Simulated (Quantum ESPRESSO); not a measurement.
LiRh under changes of volume

One of the cells (13.179 Å³/atom); the others are scaled copies at fixed shape and fractional positions:

```
CELL_PARAMETERS angstrom
2.65230 0.00000 0.00000
-1.32615 2.29696 0.00000
0.00000 0.00000 4.32660
ATOMIC_POSITIONS crystal
Rh 0.66667 0.33333 0.00000
Li 0.00000 0.00000 0.50000
```

The cell comes from a database or a generator and needn't be the stable form of this composition.

```yaml
Program: Quantum ESPRESSO 7.5
Functional: r2SCAN
Potentials_or_basis: SG15 PBE 1.2
Cutoff: 952 eV
Density_cutoff: 3810 eV
k_mesh: 8 × 8 × 4
Occupations: fermi-dirac, width 0.05 eV
Spin: no spin polarisation
```

| volume (Å³/atom) | energy over the lowest point (meV/atom) | pressure (GPa) |
| --- | --- | --- |
| 12.389 | 12.63 | 6.9 |
| 12.652 | 3.83 | 3.7 |
| 12.916 | 0.00 | 0.9 |
| 13.179 | ? | ? |
| 13.443 | 5.11 | -3.9 |
| 13.707 | 13.14 | -5.9 |
| 13.970 | 24.27 | -7.7 |

Task: What does the run at 13.179 Å³/atom give?

Result: Energy over the lowest point 0.58 meV/atom; pressure -1.6 GPa.

Worked out: A Birch-Murnaghan fit of order 3 (a polynomial in V^(-2/3)) to the other rows has its minimum at 13.01 Å³/atom with B0 = V·E''(V) = 127 GPa and B' = 4.8 at fixed shape and positions, which overstates the stiffness. It gives 0.58 meV/atom at 13.179 Å³/atom, against the run's 0.58, and -dE/dV = -1.6 GPa, against -1.6.

Energies are extrapolated to zero smearing.

Caveats: some runs use coarse meshes; the potentials were made for another functional, which shifts forces and pressure.

Timing: 7 timed runs behind this (r2SCAN single point; inputs of 2 atoms) took 94 s to 1.7 min of wall time each (median 96 s), on 2 MPI ranks of Arm Neoverse V2. Launch command: `OMP_NUM_THREADS=1 mpirun -n 2 pw.x -nk 2 -in pw.in > pw.out`. The hosts were shared with other jobs.
